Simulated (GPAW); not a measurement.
CuCl2: band structure with PBEsol

The system is CuCl2.

```xyz
3
Lattice="4.5206 0.0000 0.0000 0.0000 4.5206 0.0000 0.0000 0.0000 4.3177" Properties=species:S:1:pos:R:3 pbc="T T T"
Cu    0.0000    0.0000    0.0000
Cl    0.0000    2.2603    0.0000
Cl    2.2603    0.0000    0.0000
```

Measurements of this composition are mostly on another form, of space group No. 12.

```yaml
Program: GPAW 26.7.0
Task: band structure
Functional: PBEsol
Potentials_or_basis: PAW data sets generated in the run's folder for this functional
Cutoff: 600 eV
Basis: pw
k_mesh: 5 × 5 × 5
Occupations: fermi-dirac, width 0.05 eV
Spin: no spin polarisation
Maxiter: 150
Band_path: GXMGZRAZ,XR,MA
Band_points: 80
```

* Pressure: -1.4 GPa
* Band gap along the path: none (metal or under the smearing width)

Stress tensor (GPa, compression positive):
```
-2.02  0.00  0.00
 0.00 -2.02  0.00
 0.00  0.00 -0.03
```

Levels at the corners of the path, in eV from the Fermi level:
| point | band 9 | band 10 | band 11 | band 12 | band 13 | band 14 | band 15 |
| --- | --- | --- | --- | --- | --- | --- | --- |
| Γ | -1.86 | -1.71 | -0.91 | -0.78 | -0.78 | 2.53 | 6.22 |
| X | -1.75 | -1.54 | -0.98 | -0.64 | -0.45 | 5.82 | 7.59 |
| M | -1.11 | -0.43 | -0.43 | 0.13 | 1.67 | 6.52 | 7.64 |
| Γ | -1.86 | -1.71 | -0.91 | -0.78 | -0.78 | 2.53 | 6.22 |
| Z | -1.88 | -1.59 | -1.24 | -0.75 | -0.75 | 3.30 | 6.70 |
| R | -1.69 | -1.68 | -0.81 | -0.68 | -0.61 | 5.49 | 7.10 |
| A | -1.08 | -0.65 | -0.65 | 0.15 | 1.68 | 4.08 | 7.57 |
| Z | -1.88 | -1.59 | -1.24 | -0.75 | -0.75 | 3.30 | 6.70 |
| X | -1.75 | -1.54 | -0.98 | -0.64 | -0.45 | 5.82 | 7.59 |
| R | -1.69 | -1.68 | -0.81 | -0.68 | -0.61 | 5.49 | 7.10 |
| M | -1.11 | -0.43 | -0.43 | 0.13 | 1.67 | 6.52 | 7.64 |
| A | -1.08 | -0.65 | -0.65 | 0.15 | 1.68 | 4.08 | 7.57 |

It took 92 s on 1 thread of Arm Neoverse V2 (shared host), peak memory 0.42 GiB.

Caveat: with these Cu and Au data sets, volumes or pressures lay over 1.5 % or 2 GPa off other programs in two to four cells of ten; this functional lacks dispersion, which binds the layers, so the pressure and a relaxed spacing across them are unreliable; an odd number of electrons without spin polarisation forces a metal; a magnetic or distorted state may lie lower; the run has no spin polarisation; semilocal functionals often make such compounds metallic where correlation or magnetic order opens a gap, which also shifts bond lengths.
